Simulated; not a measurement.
# Al: superlattices

Aim: for Al, find the formation energy and gap of short-period superlattices.

Program: an electronic-structure code. Level of theory: DFT PBEsol, scalar-relativistic, plane waves, PAW. These are calculated values, not measurements.

4 further runs of the same task are left out: 2 that didn't finish, 2 set aside as unsound or not needed.

## 1. Starting point

The structure is cubic, space group Fm-3m (No. 225). The conventional cell has a = 4.016 Å, b = 4.016 Å, c = 4.016 Å, α = 90.00°, β = 90.00°, γ = 90.00°. Al (site symmetry m-3m) has 12 Al at 2.84 Å as nearest neighbours.

Structure file:

```
CELL_PARAMETERS angstrom
0.00000 2.00779 2.00779
2.00779 0.00000 2.00779
2.00779 2.00779 0.00000
ATOMIC_POSITIONS crystal
Al 0.00000 0.00000 0.00000
```

This cell was relaxed beforehand with the same method: volume 16.19 Å³/atom, gap on the mesh none (metal).

## 2. The partner compound

Rh is put into the same structure and relaxed.

The cell holds 1 Rh: a = 2.661 Å, b = 2.661 Å, c = 2.661 Å, α = 60.00°, β = 60.00°, γ = 60.00°.

## 3. Quick check of gap, pressure and forces (Rh)

input.yaml reads:

```yaml
crystal:
  lattice:
    - [0.0, 1.881905412, 1.881905412]
    - [1.881905412, 0.0, 1.881905412]
    - [1.881905412, 1.881905412, 0.0]
  atoms:
    - { symbol: Rh, position: [0.0, 0.0, 0.0] }
basis:
  ecutwfc: 420
kpoints:
  mp_grid: { grid: [8, 8, 8] }
hamiltonian:
  xc: pbesol
scf:
  occupations: { method: gaussian, width: 0.1 }
output:
  forces: true
  stress: true
  eigenvalues: true
```

The run is started by

```bash
$ dft run input.yaml --threads 2 --pin off --max-ram 5120MiB --backend cpu --events-out ev --progress --plain --runs-dir out
```

What it wrote, cut to the lines that bear on the results:

```text
[...]
SCF converged after 6 iterations
Free energy (F): -6338.711010 eV
[...]
E sigma→0 (E₀):  -6338.706411 eV
Entropy (-TS):   -0.009198 eV (-9.198 meV/atom)
Fermi energy:    23.188982 eV
[...]
--- Forces (eV/Å), atoms counted from 1 ---
  atom   1  Rh     0.00000000     0.00000000     0.00000000
[...]
--- Stress (GPa, compression-positive) ---
        4.845140       0.000000       0.000000
        0.000000       4.845140      -0.000000
        0.000000       0.000000       4.845140
  P = ⅓ Tr σ = 4.8451 GPa (48.451 kbar)
--- Band table (eV; the first three rows and the last of 29) ---
  k-point 0: bands = ["-55.7241", "-23.1722", "-23.1722", "-23.1722", "14.8628", "19.9151", "19.9151", "19.9151", "22.1461", "22.1461", "38.8317", "44.3368", "44.3368"]
[...]
```

It took 0.42 s on 2 threads of Arm Neoverse V1, shared host; peak memory 0.24 GiB.

Read-out: pressure 4.8 GPa, largest force 0.00 eV/Å, gap on this mesh none (metal). By this gap the next run takes a mesh of 20×20×20.

## 4. The relaxation (Rh)

input.yaml, as its differences from that of step 3:

```diff
@@ -10,3 +10,3 @@
 kpoints:
-  mp_grid: { grid: [8, 8, 8] }
+  mp_grid: { grid: [20, 20, 20] }
 hamiltonian:
@@ -19 +19,10 @@
   eigenvalues: true
+  write_density: true
+  write_potential: true
+  elf: true
+  volumetric_format: npy
+relax:
+  adjacent_minimum: "off"
+  f_tol: 0.005
+  max_steps: 80
+  cell: { stress_tol: 0.05 }
```

The run is started by

```bash
$ dft run input.yaml --threads 2 --pin off --max-ram 5120MiB --backend cpu --events-out ev --progress --plain --runs-dir out
```

What it wrote:

```text
Warning: RAYON_NUM_THREADS=2 ignored (pool sized by the plan → 2); use --threads N
Engine: dft, aarch64-unknown-linux-gnu
Pseudopotentials: kind: paw
Pseudopotential: Rh, paw, valence charge 17, recommended cutoff 420 eV (normal), Rh.paw
Functional definition: PBEsol
  exchange = pbesol_x
  correlation = pbesol_c
Crystal: 1 atoms, lattice volume = 13.330 Å³
Basis set: ecut = 420 eV, 259 PW (Γ), exchange–correlation on 36×36×36 points (8 copies of the dense FFT grid, shifted against one another)
Bands: 13, of which v1, the nominal top of the filled ones, is band 9 counted from 1 (8 counted from 0)
Symmetry: 48 space group operations
Space group: Fm-3m (ITA 225), of the structure as read, at distance tolerance 2.4e-5 Å
k-points: 256 of 8000
Non-local potential: Rh, projectors of the file, l = 0: 3, l = 1: 2, l = 2: 2, l = 3: 1
PAW form: soft (Blöchl's): semilocal exchange-correlation on the pseudo side does not see the compensation charge
PAW frozen core: Rh, regenerated for the run's functional, and the local potential with it (the file was generated under x = pbe(κ = 0.804, μ = 0.2195149727645171), c = pbe(β = 0.06672455060314922))
PAW one-centre angular grid: Rh, 590 points (default); XC on 64 Gauss nodes
Initial density: superposition of atomic densities (neutral atoms: chi_scale 0, normalization atom), corrected by the library's trained network
Initial wavefunctions: pseudopotential atomic-orbital guess
Functional: x = pbesol(κ = 0.804, μ = 0.12345679012345678), c = pbesol(β = 0.046)
SCF iter   1: F=—  HF=-6338.750482 eV  |F-HF|=—  |Δ(HF+E_count)|=         —  Δρ=9.40e-3  dr2=9.41e-3  ethr=1.77e-3  ⟨swp⟩=4.9  Hψ=18341  notcnv=0
preconditioner: auto → none  [metal: Δε(μ)=0.007 eV  Ē_g=14.297 eV  σ=0.100 eV  W_gap=0.04  n_scr=0 (ndim 8)  ℏωp=30.5 eV  f_vac=0.000  D(μ)=1.10/eV (n_scr^D=14)]
SCF iter   2: F=—  HF=-6338.747855 eV  |F-HF|=—  |Δ(HF+E_count)|=   2.63e-3  Δρ=3.55e-3  dr2=9.54e-4  ethr=5.54e-5  ⟨swp⟩=2.7  Hψ=7297  notcnv=0  defer=13
SCF iter   3: F=—  HF=-6338.747590 eV  |F-HF|=—  |Δ(HF+E_count)|=   2.65e-4  Δρ=1.37e-3  dr2=4.34e-5  ethr=5.61e-6  ⟨swp⟩=2.4  Hψ=4807  notcnv=0  defer=13
SCF iter   4: F=—  HF=-6338.747592 eV  |F-HF|=—  |Δ(HF+E_count)|=   1.80e-6  Δρ=9.51e-5  dr2=3.92e-7  ethr=2.55e-7  ⟨swp⟩=2.1  Hψ=5426  notcnv=0  defer=13
iter 5 did not close the SCF: its close was put off for the readings that it lacked (scf_convergence_deferred on its scf_iter line)
SCF iter   5: F=-6338.747592 eV  HF=-6338.747592 eV  |F-HF|=9.73e-10  |Δ(HF+E_count)|=   1.07e-7  Δρ=2.09e-5  dr2=1.08e-8  ethr=2.30e-9  ⟨swp⟩=2.1  Hψ=5233  notcnv=0  defer=13
SCF iter   6: F=-6338.747592 eV  HF=-6338.747592 eV  |F-HF|=8.09e-11  |Δ(HF+E_count)|=  2.37e-10  Δρ=3.78e-6  dr2=3.48e-10  ethr=6.37e-11  ⟨swp⟩=5.5  Hψ=17531  notcnv=0
SCF 1 converged in 6 iterations: F = -6338.747592 eV  dr2 = 3.48e-10
relax step   1: F+E_penalty+E_count = -6338.74759179 eV  Δ(F+E_penalty+E_count) = +0.000e0 eV  max|allowed force component| = 0.000e0 eV/Å  Δτ_max = 0.0000 Å  P = +3.924 GPa  Ω = 13.330 Å³  (6 SCF iters, dr2 threshold 1.00e-7 eV, accepted)
Crystal: 1 atoms, lattice volume = 13.632 Å³
Basis set: ecut = 420 eV, 283 PW (Γ), exchange–correlation on 36×36×36 points (8 copies of the dense FFT grid, shifted against one another)
Initial density: handed on by an earlier stage of this run
Initial wavefunctions: those handed on with the density
iter 1 solved again at ethr=3.02e-6 eV; its pass at ethr=3.10e-3 eV (dr2=5.13e-4 eV) is discarded
SCF iter   1: F=—  HF=-6338.748500 eV  |F-HF|=—  |Δ(HF+E_count)|=         —  Δρ=2.22e-3  dr2=5.80e-4  ethr=3.02e-6  ⟨swp⟩=1.1  Hψ=22392  notcnv=0
preconditioner: auto → none  [metal: Δε(μ)=0.011 eV  Ē_g=14.073 eV  σ=0.100 eV  W_gap=0.06  n_scr=0 (ndim 8)  ℏωp=30.2 eV  f_vac=0.000  D(μ)=1.14/eV (n_scr^D=14)]
SCF iter   2: F=—  HF=-6338.748378 eV  |F-HF|=—  |Δ(HF+E_count)|=   1.23e-4  Δρ=1.08e-3  dr2=6.83e-5  ethr=3.02e-6  ⟨swp⟩=2.1  Hψ=4616  notcnv=0
SCF iter   3: F=—  HF=-6338.748365 eV  |F-HF|=—  |Δ(HF+E_count)|=   1.25e-5  Δρ=4.50e-4  dr2=8.71e-6  ethr=4.02e-7  ⟨swp⟩=2.7  Hψ=5044  notcnv=0
SCF iter   4: F=-6338.748367 eV  HF=-6338.748367 eV  |F-HF|=5.23e-8  |Δ(HF+E_count)|=   1.71e-6  Δρ=4.24e-5  dr2=5.50e-8  ethr=5.88e-10  ⟨swp⟩=6.6  Hψ=18637  notcnv=0
SCF 2 converged in 4 iterations: F = -6338.748367 eV  dr2 = 5.50e-8
relax step   2: F+E_penalty+E_count = -6338.74836695 eV  Δ(F+E_penalty+E_count) = -7.752e-4 eV  max|allowed force component| = 0.000e0 eV/Å  Δτ_max = 0.0000 Å  P = -2.754 GPa  Ω = 13.632 Å³  energy of the carried Pulay correction = -1.843e-4 eV  (4 SCF iters, dr2 threshold 1.00e-7 eV, accepted)
Crystal: 1 atoms, lattice volume = 13.505 Å³
iter 1 solved again at ethr=5.79e-7 eV; its pass at ethr=3.10e-3 eV (dr2=9.85e-5 eV) is discarded
SCF iter   1: F=—  HF=-6338.749590 eV  |F-HF|=—  |Δ(HF+E_count)|=         —  Δρ=9.19e-4  dr2=1.00e-4  ethr=5.79e-7  ⟨swp⟩=2.0  Hψ=22150  notcnv=0
preconditioner: auto → none  [metal: Δε(μ)=0.011 eV  Ē_g=14.169 eV  σ=0.100 eV  W_gap=0.06  n_scr=0 (ndim 8)  ℏωp=30.3 eV  f_vac=0.000  D(μ)=1.12/eV (n_scr^D=14)]
SCF iter   2: F=—  HF=-6338.749567 eV  |F-HF|=—  |Δ(HF+E_count)|=   2.29e-5  Δρ=4.38e-4  dr2=1.13e-5  ethr=5.79e-7  ⟨swp⟩=2.1  Hψ=4550  notcnv=0
SCF iter   3: F=—  HF=-6338.749566 eV  |F-HF|=—  |Δ(HF+E_count)|=   1.01e-6  Δρ=1.77e-4  dr2=1.35e-6  ethr=6.65e-8  ⟨swp⟩=2.7  Hψ=5184  notcnv=0
SCF iter   4: F=-6338.749566 eV  HF=-6338.749566 eV  |F-HF|=6.34e-9  |Δ(HF+E_count)|=   1.65e-7  Δρ=1.54e-5  dr2=7.14e-9  ethr=5.88e-10  ⟨swp⟩=6.0  Hψ=17683  notcnv=0
SCF 3 converged in 4 iterations: F = -6338.749566 eV  dr2 = 7.14e-9
relax step   3: F+E_penalty+E_count = -6338.74956601 eV  Δ(F+E_penalty+E_count) = -1.199e-3 eV  max|allowed force component| = 0.000e0 eV/Å  Δτ_max = 0.0000 Å  P = -0.073 GPa  Ω = 13.505 Å³  energy of the carried Pulay correction = -1.078e-4 eV  (4 SCF iters, dr2 threshold 1.00e-7 eV, accepted)
Crystal: 1 atoms, lattice volume = 13.502 Å³
iter 1 solved again at ethr=4.71e-10 eV; its pass at ethr=3.10e-3 eV (dr2=8.01e-8 eV) is discarded
SCF iter   1: F=—  HF=-6338.749567 eV  |F-HF|=—  |Δ(HF+E_count)|=         —  Δρ=3.36e-5  dr2=8.54e-8  ethr=4.71e-10  ⟨swp⟩=2.0  Hψ=21455  notcnv=0
preconditioner: auto → none  [metal: Δε(μ)=0.011 eV  Ē_g=14.174 eV  σ=0.100 eV  W_gap=0.06  n_scr=0 (ndim 8)  ℏωp=30.3 eV  f_vac=0.000  D(μ)=1.12/eV (n_scr^D=14)]
SCF iter   2: F=—  HF=-6338.749569 eV  |F-HF|=—  |Δ(HF+E_count)|=   1.50e-6  Δρ=1.80e-5  dr2=1.35e-8  ethr=4.71e-10  ⟨swp⟩=2.1  Hψ=4475  notcnv=0
SCF iter   3: F=-6338.749569 eV  HF=-6338.749569 eV  |F-HF|=9.38e-10  |Δ(HF+E_count)|=   1.86e-9  Δρ=7.41e-6  dr2=2.37e-9  ethr=7.84e-11  ⟨swp⟩=6.0  Hψ=14397  notcnv=0
SCF 4 converged in 3 iterations: F = -6338.749569 eV  dr2 = 2.37e-9
relax step   4: F+E_penalty+E_count = -6338.74956885 eV  Δ(F+E_penalty+E_count) = -2.838e-6 eV  max|allowed force component| = 0.000e0 eV/Å  Δτ_max = 0.0000 Å  P = +0.001 GPa  Ω = 13.502 Å³  energy of the carried Pulay correction = -1.057e-4 eV  (3 SCF iters, dr2 threshold 1.33e-8 eV, accepted)
Initial wavefunctions: pseudopotential atomic-orbital guess (no wavefunctions were taken with the density)
iter 1 solved again at ethr=1.14e-8 eV; its pass at ethr=3.10e-3 eV (dr2=1.93e-6 eV) is discarded
SCF iter   1: F=—  HF=-6338.749678 eV  |F-HF|=—  |Δ(HF+E_count)|=         —  Δρ=2.60e-5  dr2=1.33e-8  ethr=1.14e-8  ⟨swp⟩=3.2  Hψ=27979  notcnv=0
SCF iter   2: F=—  HF=-6338.749679 eV  |F-HF|=—  |Δ(HF+E_count)|=   1.51e-6  Δρ=1.26e-5  dr2=2.63e-9  ethr=7.80e-11  ⟨swp⟩=2.4  Hψ=5477  notcnv=0
SCF iter   3: F=—  HF=-6338.749679 eV  |F-HF|=—  |Δ(HF+E_count)|=   2.86e-9  Δρ=5.47e-6  dr2=5.00e-10  ethr=1.55e-11  ⟨swp⟩=2.0  Hψ=4370  notcnv=0
SCF iter   4: F=-6338.749679 eV  HF=-6338.749679 eV  |F-HF|=9.09e-13  |Δ(HF+E_count)|=  8.06e-10  Δρ=4.10e-7  dr2=5.83e-12  ethr=1.00e-12  ⟨swp⟩=4.1  Hψ=16021  notcnv=0
SCF 5 converged in 4 iterations: F = -6338.749679 eV  dr2 = 5.83e-12
relax step   5: F+E_penalty+E_count = -6338.74967912 eV  Δ(F+E_penalty+E_count) = -1.103e-4 eV  max|allowed force component| = 0.000e0 eV/Å  Δτ_max = 0.0000 Å  P = +0.001 GPa  Ω = 13.502 Å³  stress off target by 5.88e-4 GPa  SCF on the basis re-selected at this cell (its energy is not comparable with the rows above)  (4 SCF iters)
basis re-selected at this cell: Δ(F+E_penalty+E_count) = -1.103e-4 eV, ΔP = -0.001 GPa vs the last step (what re-selecting the basis moved, of the pressure what is left beyond the Pulay correction that the steps carried, after the strain that the cell walked since its last selection, with what the two solves' SCF thresholds leave and, on support functions, any second-order correction that the steps lacked; it is no measure of the basis error at this ecutwfc). This SCF's stress stands 5.88e-4 GPa from its target on what of the cell is left free (relax.cell.stress_tol is 5.00e-2 GPa) and its largest allowed force component is 0.00e0 eV/Å (relax.f_tol is 5.00e-3 eV/Å): within both
SCF converged after 4 iterations
Free energy (F): -6338.749679 eV
Harris-Foulkes:  -6338.749679 eV  (|F-HF|=9.09e-13)
Internal energy: -6338.744060 eV  (E = F + TS)
E sigma→0 (E₀):  -6338.746869 eV
Entropy (-TS):   -0.005619 eV (-5.619 meV/atom)
Fermi energy:    22.772011 eV
--- Per-component energies (eV) ---
  E_band       = -79.799092
  E_kinetic    = 573.743873
  E_local      = -1541.181057  (includes V_loc(G=0)·N_el)
  E_nonlocal   = 356.276316
  E_hartree    = 540.625146
  E_xc         = -220.853748
  E_vxc        = -278.288622  (∫ρ·V_xc dr)
  E_paw        = -3523.806460  (= ΣΔE_a)
  E_vpaw       = -271.600637  (= ΣTr[D̂ρ^β])
  E_aug_tail   = 0.000802  (compensation charges beyond the density's cutoff)
  E_ewald      = -2523.825132
  E_core_change = 0.276200  (= ΣΔE_core)
  E_smearing   = -0.005619  (= −TS)
  E_closure    = -0.000000  (closes the sum)
  Σ components = -6338.749679   (vs F -6338.749679, Δ=0.00e0)
--- Forces (eV/Å), atoms counted from 1 ---
  atom   1  Rh    -0.00000000    -0.00000000    -0.00000000
  max |Σ_I F_I| component: 1.07e-31 eV/Å
--- Stress (GPa, compression-positive) ---
        0.000588      -0.000000      -0.000000
       -0.000000       0.000588      -0.000000
       -0.000000      -0.000000       0.000588
  P = ⅓ Tr σ = 0.0006 GPa (0.006 kbar)
--- Band table (eV; the first three rows and the last of 256) ---
  k-point 0: bands = ["-56.1030", "-23.5660", "-23.5660", "-23.5660", "14.5788", "19.5810", "19.5810", "19.5810", "21.7556", "21.7556", "38.4785", "43.9028", "43.9028"]
  k-point 1: bands = ["-56.1000", "-23.5860", "-23.5687", "-23.5687", "14.6819", "19.5340", "19.6223", "19.6223", "21.7319", "21.7319", "38.6298", "43.3587", "44.0520"]
  k-point 2: bands = ["-56.0913", "-23.6436", "-23.5765", "-23.5765", "14.9803", "19.4115", "19.7333", "19.7333", "21.6766", "21.6766", "39.0467", "42.1584", "44.4937"]
  k-point 255: bands = ["-55.9394", "-24.0828", "-24.0828", "-23.8626", "17.5787", "18.8325", "18.8325", "21.5241", "23.7992", "32.4613", "32.4613", "34.0814", "35.5594"]
--- Relaxed structure (4 steps of the walk, 4 accepted, 1 SCFs on fresh bases) ---
  F+E_penalty+E_count = -6338.74967912 eV   max|allowed force component| = 0.000e0 eV/Å   (the final SCF, on the basis selected at the relaxed cell)
  cell:  # Å, volume = 13.5021 Å³
    - [-7.643058049343389e-35, 1.88997763940182, 1.88997763940182]
    - [1.88997763940182, 1.8598107920068906e-33, 1.88997763940182]
    - [1.88997763940182, 1.88997763940182, 1.1209818472370297e-33]
  atoms:
    - { symbol: Rh, position: [0.0, 0.0, 0.0] }
```

Wall time 7.6 s (2 threads of Arm Neoverse V1, shared host); peak memory 0.33 GiB.

Relaxation path:

```
step  energy from step 1 (eV/cell)  largest force component (eV/Å)  pressure (GPa)  volume (Å³)
   1                        0.0000                          0.0000            3.92        13.33
   2                       -0.0008                          0.0000           -2.75        13.63
   3                       -0.0020                          0.0000           -0.07        13.51
   4                       -0.0020                          0.0000            0.00        13.50
   5                       -0.0021                          0.0000            0.00        13.50
```

Step 1 is the start. Step 5 repeats the geometry before on a plane-wave basis chosen anew for that cell, so the energy can jump there without any move; the table keeps such jumps.

| input's cell | before | after | change |
| --- | --- | --- | --- |
| a (Å) | 2.661 | 2.673 | +0.4 % |
| b (Å) | 2.661 | 2.673 | +0.4 % |
| c (Å) | 2.661 | 2.673 | +0.4 % |
| volume (Å³/atom) | 13.33 | 13.50 | +1.3 % |

The maps below are laid out on this run's own conventional cell (a, b, c = 3.780, 3.780, 3.780 Å).

Density in a lattice plane of the grid's cell (edges 3.78 and 3.78 Å, at 0.000 of the third edge), which holds Rh.

Ten even steps from '0' (0.17 e/Å³) to '9' (15.13 e/Å³):
```
886421000000000000012468
654310000000000000001345
332100000000000000000123
111000000000000000000011
000000000000000000000000
000000000011111000000000
000000000123332100000000
000000001345654310000000
000000012468886421000000
000000013579997531000000
000000012468886421000000
000000001345654310000000
000000000123332100000000
000000000011111000000000
000000000000000000000000
111000000000000000000011
332100000000000000000123
654310000000000000001345
886421000000000000012468
997531000000000000013579
```
Columns run along the first of these edges and rows up along the second, over one cell in 24 and 20 even steps from the bottom left corner. Atoms in the plane (fractional): Rh at (0.00, 0.00), Rh at (0.50, 0.50).

ELF in the same plane.

Ten even steps from '0' (0.18) to '9' (0.77):
```
999874200000000000247899
999753100000000000135799
887531000000000000013578
654211111000000011111245
221101110112221101110112
000011111245654211111000
000000013578887531000000
000000135799999753100000
000000247899999874200000
000000257999999975200000
000000247899999874200000
000000135799999753100000
000000013578887531000000
000011111245654211111000
221101110112221101110112
654211111000000011111245
887531000000000000013578
999753100000000000135799
999874200000000000247899
999975200000000000257999
```
Columns run along the first of these edges and rows up along the second, over one cell in 24 and 20 even steps from the bottom left corner. Atoms in the plane (fractional): Rh at (0.00, 0.00), Rh at (0.50, 0.50).

Both are smooth fields of the valence electrons: close to the nuclei they are not physical.

## 5. The 3/3 superlattice along [001]

m/n counts planes of the exchanged element. Cell and atoms relax; the formation energy counts from both relaxed end members (-524.5453 eV an atom, and -6338.7469 eV an atom for Rh).

The cell holds 3 Al, 3 Rh: a = 2.756 Å, b = 2.756 Å, c = 11.693 Å, α = 90.00°, β = 90.00°, γ = 90.00°.

## 6. Relaxing it

input.yaml reads:

```yaml
crystal:
  lattice:
    - [2.7561406254, 0.0, 0.0]
    - [0.0, 2.7561406254, 0.0]
    - [0.0, 0.0, 11.6933143569]
  atoms:
    - { symbol: Al, position: [0.0, 0.0, 0.0] }
    - { symbol: Al, position: [0.5, 0.5, 0.1666666667] }
    - { symbol: Al, position: [0.0, 0.0, 0.3333333333] }
    - { symbol: Rh, position: [0.5, 0.5, 0.5] }
    - { symbol: Rh, position: [0.0, 0.0, 0.6666666667] }
    - { symbol: Rh, position: [0.5, 0.5, 0.8333333333] }
basis:
  ecutwfc: 420
kpoints:
  mp_grid: { grid: [12, 12, 4] }
hamiltonian:
  xc: pbesol
scf:
  occupations: { method: gaussian, width: 0.1 }
output:
  forces: true
  stress: true
  eigenvalues: true
  populations: true
relax:
  adjacent_minimum: "off"
  f_tol: 0.01
  max_steps: 45
  cell: { stress_tol: 0.05 }
```

The run is started by

```bash
$ dft run input.yaml --threads 2 --pin off --max-ram 5120MiB --backend cpu --events-out ev --progress --plain --runs-dir out
```

What it wrote, cut to the lines that bear on the results:

```text
Warning: RAYON_NUM_THREADS=2 ignored (pool sized by the plan → 2); use --threads N
[...]
[... 1 set-up line as earlier in the session ...]
Pseudopotential: Al, paw, valence charge 3, recommended cutoff 420 eV (normal), Al.paw
[... 2 set-up lines as earlier in the session ...]
[...]
Crystal: 6 atoms, lattice volume = 88.826 Å³
[...]
relax step   4: F+E_penalty+E_count = -20591.66914228 eV  Δ(F+E_penalty+E_count) = -7.511e-3 eV  max|allowed force component| = 1.370e-2 eV/Å  Δτ_max = 0.0226 Å  P = +0.016 GPa  Ω = 86.665 Å³  energy of the carried Pulay correction = +1.003e-3 eV  (6 SCF iters, dr2 threshold 6.00e-7 eV, accepted)
[...]
SCF iter   4: F=—  HF=-20591.669169 eV  |F-HF|=—  |Δ(HF+E_count)|=   8.71e-5  Δρ=7.90e-6  dr2=1.90e-7  ethr=1.62e-8  ⟨swp⟩=1.2  Hψ=3071  notcnv=0
[...]
```

[end of part 1 of 4]
